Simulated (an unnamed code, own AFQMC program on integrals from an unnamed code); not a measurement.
# SiGeH4OF+ (singlet): AFQMC on the coupled-cluster ladder as a vertical ion, def2-TZVP

How near does AFQMC come to the top of the ladder for SiGeH4OF+ (singlet)?

Computed with the unnamed code, Gaussian basis, and an in-house AFQMC program on its integrals; all values are calculated. Level: def2-TZVP, frozen cores.

Plan: PBE (unrestricted); CCSD(T) on RHF; CCSD(T) on RHF; r2SCAN (unrestricted); PBE0 (unrestricted); B3LYP (unrestricted); CCSD(T) on RHF; wB97M-V (unrestricted); B2PLYP (unrestricted); Phaseless AFQMC, CISD trial on RHF; UHF.

### 1 The geometry

The geometry is that of the parent species, a PBE0/def2-SVP stationary point (not a proven minimum); the ion is not relaxed. No spin-orbit coupling is included. The filled d shell of Ge may be among the frozen orbitals whatever the setting's name suggests; the logs give the count.

8 atoms, charge 1, spin multiplicity 1.

Atoms are counted from 1 here; the program's logs count them from 0.

Bond lengths: O1–Ge2 1.784 Å, O1–H5 0.964 Å, Ge2–F3 1.749 Å, Ge2–Si4 2.448 Å, Si4–H6 1.494 Å, Si4–H7 1.493 Å, Si4–H8 1.492 Å. Angles: Ge2–O1–H5 113.4°, O1–Ge2–F3 100.3°, O1–Ge2–Si4 110.9°, F3–Ge2–Si4 104.3°, Ge2–Si4–H6 107.1°, Ge2–Si4–H7 111.0°, Ge2–Si4–H8 107.8°, H6–Si4–H7 110.3°, H6–Si4–H8 109.8°, H7–Si4–H8 110.7°.

### 2 PBE (unrestricted)

Contents of in.yaml:

```yaml
crystal:
  periodic: [false, false, false]
  atoms:
    - {symbol: O, position_ang: [1.683273, 1.445287, -0.058798]}
    - {symbol: Ge, position_ang: [0.811224, 0.233621, 0.917417]}
    - {symbol: F, position_ang: [1.962409, -1.082247, 0.881375]}
    - {symbol: Si, position_ang: [-1.131348, -0.630423, -0.295779]}
    - {symbol: H, position_ang: [1.340632, 2.340278, 0.047607]}
    - {symbol: H, position_ang: [-2.108313, 0.493060, -0.417983]}
    - {symbol: H, position_ang: [-0.740180, -1.126853, -1.648552]}
    - {symbol: H, position_ang: [-1.725596, -1.729824, 0.519012]}
basis:
  gaussian: {orbitals: def2-TZVP}
total_charge: 1
magnetization: {spin_polarized: true, initial_magnetization: 0}
hamiltonian: {xc: {name: PBE}}
output: {orbitals: {seedname: orbitals}}
```

Command:

```console
$ dft run in.yaml --threads 1 --pin off --events-out ev --progress --plain --max-ram 5120MiB --backend cpu
```

Output:

```text
Functional definition: PBE
  name "PBE"
  cite "Perdew, Burke & Ernzerhof, Phys. Rev. Lett. 77, 3865 (1996) doi:10.1103/PhysRevLett.77.3865"
  parent pbe
  parameter kappa = 0.804
  parameter beta = 0.06672455060314922
  exchange = pbe_x(kappa = kappa, mu = beta*pi^2/3)
  correlation = pbe_c(beta = beta)
1093 factors; their error is unknown
mean field evaluation 1: about -69180.1521 eV, gradient 8.4e1 eV
mean field evaluation 2: about -68868.4360 eV, gradient 2.4e2 eV
mean field evaluation 4: about -69186.9128 eV, gradient 6.6e1 eV
mean field evaluation 8: about -69202.6562 eV, gradient 6.8e-1 eV
mean field evaluation 16: about -69202.6383 eV, gradient 5.7e-4 eV
mean field -69202.63833730 eV, -2543.1500516628 hartree, gradient 1.8e-5 eV, S^2 0.000000; 0 other end points of the search recorded, 0 dependent functions left out
reference -69202.63837882 eV, -2543.1500531886 hartree; 33, 33 occupied and 138, 138 virtual orbitals, 1093 factors
Total energy: -69202.63837882 eV, -2543.1500531886 hartree
```

It took 5.5 s on 1 thread of AMD EPYC 7R13 (Zen 3), shared host; peak memory 3.9 GiB.

From the report: ⟨S²⟩ of the determinant 0.000 (pure singlet: 0.00).

### 3 CCSD(T) on RHF

Changes to in.yaml since step 2:

```diff
@@ -14,4 +14,3 @@
 total_charge: 1
-magnetization: {spin_polarized: true, initial_magnetization: 0}
-hamiltonian: {xc: {name: PBE}}
-output: {orbitals: {seedname: orbitals}}
+magnetization: {spin_polarized: false}
+correlation: {method: ccsd_t, electrons: outside_noble_gas, hamiltonian_folder: ham}
```

Command:

```console
$ dft run in.yaml --threads 1 --pin off --events-out ev --progress --plain --max-ram 15360MiB --backend cuda --devices 0, --max-vram 18GiB
```

Output:

```text
Functional definition: HF
  name "HF"
  cite "Fock, Z. Phys. 61, 126 (1930) doi:10.1007/BF01340294"
  parent pbe
  exchange = exact_x
  correlation = 0
1155 factors; integrals over basis functions are off by at most 1.3e-3 eV
mean field evaluation 1: about -69127.7979 eV, gradient 7.3e1 eV
mean field evaluation 2: about -69127.9343 eV, gradient 7.3e1 eV
mean field evaluation 4: about -69137.3142 eV, gradient 5.0e0 eV
mean field evaluation 8: about -69137.4447 eV, gradient 7.1e-1 eV
mean field evaluation 16: about -69137.4472 eV, gradient 6.6e-6 eV
mean field -69137.44717742 eV, -2540.7543207252 hartree, gradient 6.6e-6 eV, S^2 0.000000; 0 other end points of the search recorded, 0 dependent functions left out
21 core orbitals not correlated: weight in the atoms' cores, before any rotation towards them, 0.976 or more for the frozen orbitals, at most 0.027 for the correlated occupied ones
reference -69137.44717742 eV, -2540.7543207252 hartree; 12, 12 occupied and 138, 138 virtual orbitals, 1155 factors
second order -19.27180485 eV of doubles, -0.00000000 eV of singles
cycle   1  -19.27415445 eV  change   -2.3e-3 eV  update   1.4e-1
cycle   2  -19.83682092 eV  change   -5.6e-1 eV  update   5.3e-2
cycle   3  -20.04214840 eV  change   -2.1e-1 eV  update   3.0e-2
cycle   4  -20.02683368 eV  change    1.5e-2 eV  update   9.5e-3
cycle   5  -20.01704623 eV  change    9.8e-3 eV  update   5.2e-3
cycle   6  -20.02047231 eV  change   -3.4e-3 eV  update   2.3e-3
cycle   7  -20.02032326 eV  change    1.5e-4 eV  update   1.1e-3
cycle   8  -20.01980121 eV  change    5.2e-4 eV  update   4.7e-4
cycle   9  -20.02010960 eV  change   -3.1e-4 eV  update   2.3e-4
cycle  10  -20.02028143 eV  change   -1.7e-4 eV  update   1.2e-4
cycle  11  -20.02012828 eV  change    1.5e-4 eV  update   5.6e-5
cycle  12  -20.02017174 eV  change   -4.3e-5 eV  update   3.1e-5
cycle  13  -20.02016770 eV  change    4.0e-6 eV  update   1.2e-5
perturbative correction -0.75791656 eV, -0.0278529200 hartree
Total energy: -69158.22526168 eV, -2541.5179012380 hartree
```

Run time: 7 s. Hardware: 1 × NVIDIA H100 80GB HBM3 with 1 thread of AMD EPYC 7R13 (Zen 3), shared host; peak host memory 3.9 GiB.

From the report: correlation -20.7781 eV; T1 0.020; largest double amplitude 0.07.

This run also writes the integrals to the folder ham.

### 4 CCSD(T) on RHF

Changes to in.yaml since step 3:

```diff
@@ -12,5 +12,5 @@
 basis:
-  gaussian: {orbitals: def2-TZVP}
+  gaussian: {orbitals: def2-TZVPP}
 total_charge: 1
 magnetization: {spin_polarized: false}
-correlation: {method: ccsd_t, electrons: outside_noble_gas, hamiltonian_folder: ham}
+correlation: {method: ccsd_t, electrons: outside_noble_gas}
```

Launched as before.

Output:

```text
Functional definition: HF
  name "HF"
  cite "Fock, Z. Phys. 61, 126 (1930) doi:10.1007/BF01340294"
  parent pbe
  exchange = exact_x
  correlation = 0
1282 factors; integrals over basis functions are off by at most 1.1e-3 eV
mean field evaluation 1: about -69127.8275 eV, gradient 7.3e1 eV
mean field evaluation 2: about -69127.9767 eV, gradient 7.3e1 eV
mean field evaluation 4: about -69137.3776 eV, gradient 5.1e0 eV
mean field evaluation 8: about -69137.5103 eV, gradient 7.4e-1 eV
mean field evaluation 16: about -69137.5127 eV, gradient 7.9e-6 eV
mean field -69137.51272840 eV, -2540.7567296793 hartree, gradient 7.9e-6 eV, S^2 0.000000; 0 other end points of the search recorded, 0 dependent functions left out
21 core orbitals not correlated: weight in the atoms' cores, before any rotation towards them, 0.976 or more for the frozen orbitals, at most 0.027 for the correlated occupied ones
reference -69137.51272840 eV, -2540.7567296793 hartree; 12, 12 occupied and 175, 175 virtual orbitals, 1282 factors
second order -19.60592465 eV of doubles, -0.00000000 eV of singles
cycle   1  -19.56589871 eV  change    4.0e-2 eV  update   1.4e-1
cycle   2  -20.12495035 eV  change   -5.6e-1 eV  update   5.3e-2
cycle   3  -20.33010713 eV  change   -2.1e-1 eV  update   3.0e-2
cycle   4  -20.31490406 eV  change    1.5e-2 eV  update   9.4e-3
cycle   5  -20.30490447 eV  change    1.0e-2 eV  update   5.2e-3
cycle   6  -20.30832694 eV  change   -3.4e-3 eV  update   2.3e-3
cycle   7  -20.30825108 eV  change    7.6e-5 eV  update   1.0e-3
cycle   8  -20.30772332 eV  change    5.3e-4 eV  update   4.6e-4
cycle   9  -20.30799844 eV  change   -2.8e-4 eV  update   2.3e-4
cycle  10  -20.30817296 eV  change   -1.7e-4 eV  update   1.1e-4
cycle  11  -20.30802364 eV  change    1.5e-4 eV  update   5.4e-5
cycle  12  -20.30806618 eV  change   -4.3e-5 eV  update   3.0e-5
cycle  13  -20.30806300 eV  change    3.2e-6 eV  update   1.1e-5
perturbative correction -0.77365974 eV, -0.0284314709 hartree
Total energy: -69158.59445113 eV, -2541.5314687001 hartree
```

Run time: 6 s. Hardware: 1 × NVIDIA H100 80GB HBM3 with 1 thread of AMD EPYC 7R13 (Zen 3), shared host; peak host memory 3.9 GiB.

From the report: correlation -21.0817 eV; T1 0.020; largest double amplitude 0.07.

### 5 r2SCAN (unrestricted)

Changes to in.yaml since step 4:

```diff
@@ -12,5 +12,5 @@
 basis:
-  gaussian: {orbitals: def2-TZVPP}
+  gaussian: {orbitals: def2-TZVP}
 total_charge: 1
-magnetization: {spin_polarized: false}
-correlation: {method: ccsd_t, electrons: outside_noble_gas}
+magnetization: {spin_polarized: true, initial_magnetization: 0}
+hamiltonian: {xc: {name: r2SCAN}}
```

Command:

```console
$ dft run in.yaml --threads 1 --pin off --events-out ev --progress --plain --max-ram 5120MiB --backend cpu
```

Output:

```text
Functional definition: r2SCAN
  name "r2SCAN"
  cite "Furness, Kaplan, Ning, Perdew & Sun, J. Phys. Chem. Lett. 11, 8208 (2020) doi:10.1021/acs.jpclett.0c02405"
  cite "Furness, Kaplan, Ning, Perdew & Sun, J. Phys. Chem. Lett. 11, 9248 (2020) doi:10.1021/acs.jpclett.0c03077"
  parent r2scan
  parameter k0 = 0.174
  parameter k1 = 0.065
  parameter a1 = 4.9479
  exchange = r2scan_x(k0 = k0, k1 = k1, a1 = a1)
  correlation = r2scan_c
1093 factors; their error is unknown
mean field evaluation 1: about -69197.3570 eV, gradient 7.8e1 eV
mean field evaluation 2: about -69001.9813 eV, gradient 2.1e2 eV
mean field evaluation 4: about -69214.6221 eV, gradient 2.1e1 eV
mean field evaluation 8: about -69216.7796 eV, gradient 3.1e-1 eV
mean field evaluation 16: about -69216.7615 eV, gradient 1.0e-4 eV
mean field -69216.76147358 eV, -2543.6690673479 hartree, gradient 1.7e-5 eV, S^2 0.000000; 0 other end points of the search recorded, 0 dependent functions left out
reference -69216.76148735 eV, -2543.6690678542 hartree; 33, 33 occupied and 138, 138 virtual orbitals, 1093 factors
Total energy: -69216.76148735 eV, -2543.6690678542 hartree
```

It took 11 s on 1 thread of AMD EPYC 7R13 (Zen 3), shared host; peak memory 3.9 GiB.

From the report: ⟨S²⟩ of the determinant 0.000 (pure singlet: 0.00).

### 6 PBE0 (unrestricted)

Changes to in.yaml since step 5:

```diff
@@ -15,2 +15,3 @@
 magnetization: {spin_polarized: true, initial_magnetization: 0}
-hamiltonian: {xc: {name: r2SCAN}}
+hamiltonian: {xc: {name: PBE0}}
+output: {orbitals: {seedname: orbitals}}
```

Launched as before.

Output:

```text
Functional definition: PBE0
  name "PBE0"
  cite "Adamo & Barone, J. Chem. Phys. 110, 6158 (1999) doi:10.1063/1.478522"
  cite "Perdew, Burke & Ernzerhof, Phys. Rev. Lett. 77, 3865 (1996) doi:10.1103/PhysRevLett.77.3865"
  parent pbe
  parameter a = 0.25
  parameter kappa = 0.804
  parameter beta = 0.06672455060314922
  exchange = (1 - a)*pbe_x(kappa = kappa, mu = beta*pi^2/3) + a*exact_x
  correlation = pbe_c(beta = beta)
1152 factors; their error is unknown
mean field evaluation 1: about -69187.3560 eV, gradient 7.2e1 eV
mean field evaluation 2: about -69074.2144 eV, gradient 1.6e2 eV
mean field evaluation 4: about -69201.8546 eV, gradient 2.5e1 eV
mean field evaluation 8: about -69204.1623 eV, gradient 1.1e-1 eV
mean field evaluation 16: about -69204.4795 eV, gradient 5.3e-4 eV
mean field -69204.47949912 eV, -2543.2177131118 hartree, gradient 3.0e-5 eV, S^2 0.000000; 0 other end points of the search recorded, 0 dependent functions left out
reference -69204.47953026 eV, -2543.2177142561 hartree; 33, 33 occupied and 138, 138 virtual orbitals, 1152 factors
Total energy: -69204.47953026 eV, -2543.2177142561 hartree
```

It took 8.5 s on 1 thread of AMD EPYC 7R13 (Zen 3), shared host; peak memory 3.9 GiB.

From the report: ⟨S²⟩ of the determinant 0.000 (pure singlet: 0.00).

### 7 B3LYP (unrestricted)

Changes to in.yaml since step 6:

```diff
@@ -15,3 +15,2 @@
 magnetization: {spin_polarized: true, initial_magnetization: 0}
-hamiltonian: {xc: {name: PBE0}}
-output: {orbitals: {seedname: orbitals}}
+hamiltonian: {xc: {name: B3LYP}}
```

Same command.

Output:

```text
Functional definition: B3LYP
  name "B3LYP"
  cite "Stephens, Devlin, Chabalowski & Frisch, J. Phys. Chem. 98, 11623 (1994) doi:10.1021/j100096a001"
  cite "Becke, Phys. Rev. A 38, 3098 (1988) doi:10.1103/PhysRevA.38.3098"
  cite "Lee, Yang & Parr, Phys. Rev. B 37, 785 (1988) doi:10.1103/PhysRevB.37.785"
  cite "Vosko, Wilk & Nusair, Can. J. Phys. 58, 1200 (1980) doi:10.1139/p80-159"
  parameter a0 = 0.2
  parameter ax = 0.72
  parameter ac = 0.81
  exchange = (1 - a0 - ax)*slater_x + ax*b88_x + a0*exact_x
  correlation = (1 - ac)*vwn_rpa_c + ac*lyp_c
1133 factors; their error is unknown
mean field evaluation 1: about -69202.4662 eV, gradient 7.8e1 eV
mean field evaluation 2: about -69055.5312 eV, gradient 1.9e2 eV
mean field evaluation 4: about -69219.2884 eV, gradient 2.3e1 eV
mean field evaluation 8: about -69221.5150 eV, gradient 1.9e-1 eV
mean field evaluation 16: about -69221.7651 eV, gradient 3.3e-4 eV
mean field -69221.76507856 eV, -2543.8529464393 hartree, gradient 2.0e-5 eV, S^2 0.000000; 0 other end points of the search recorded, 0 dependent functions left out
reference -69221.76534363 eV, -2543.8529561805 hartree; 33, 33 occupied and 138, 138 virtual orbitals, 1133 factors
Total energy: -69221.76534363 eV, -2543.8529561805 hartree
```

Run time: 8.5 s. Hardware: 1 thread of AMD EPYC 7R13 (Zen 3), shared host; peak memory 3.9 GiB.

From the report: ⟨S²⟩ of the determinant 0.000 (pure singlet: 0.00).

[end of part 1 of 2]
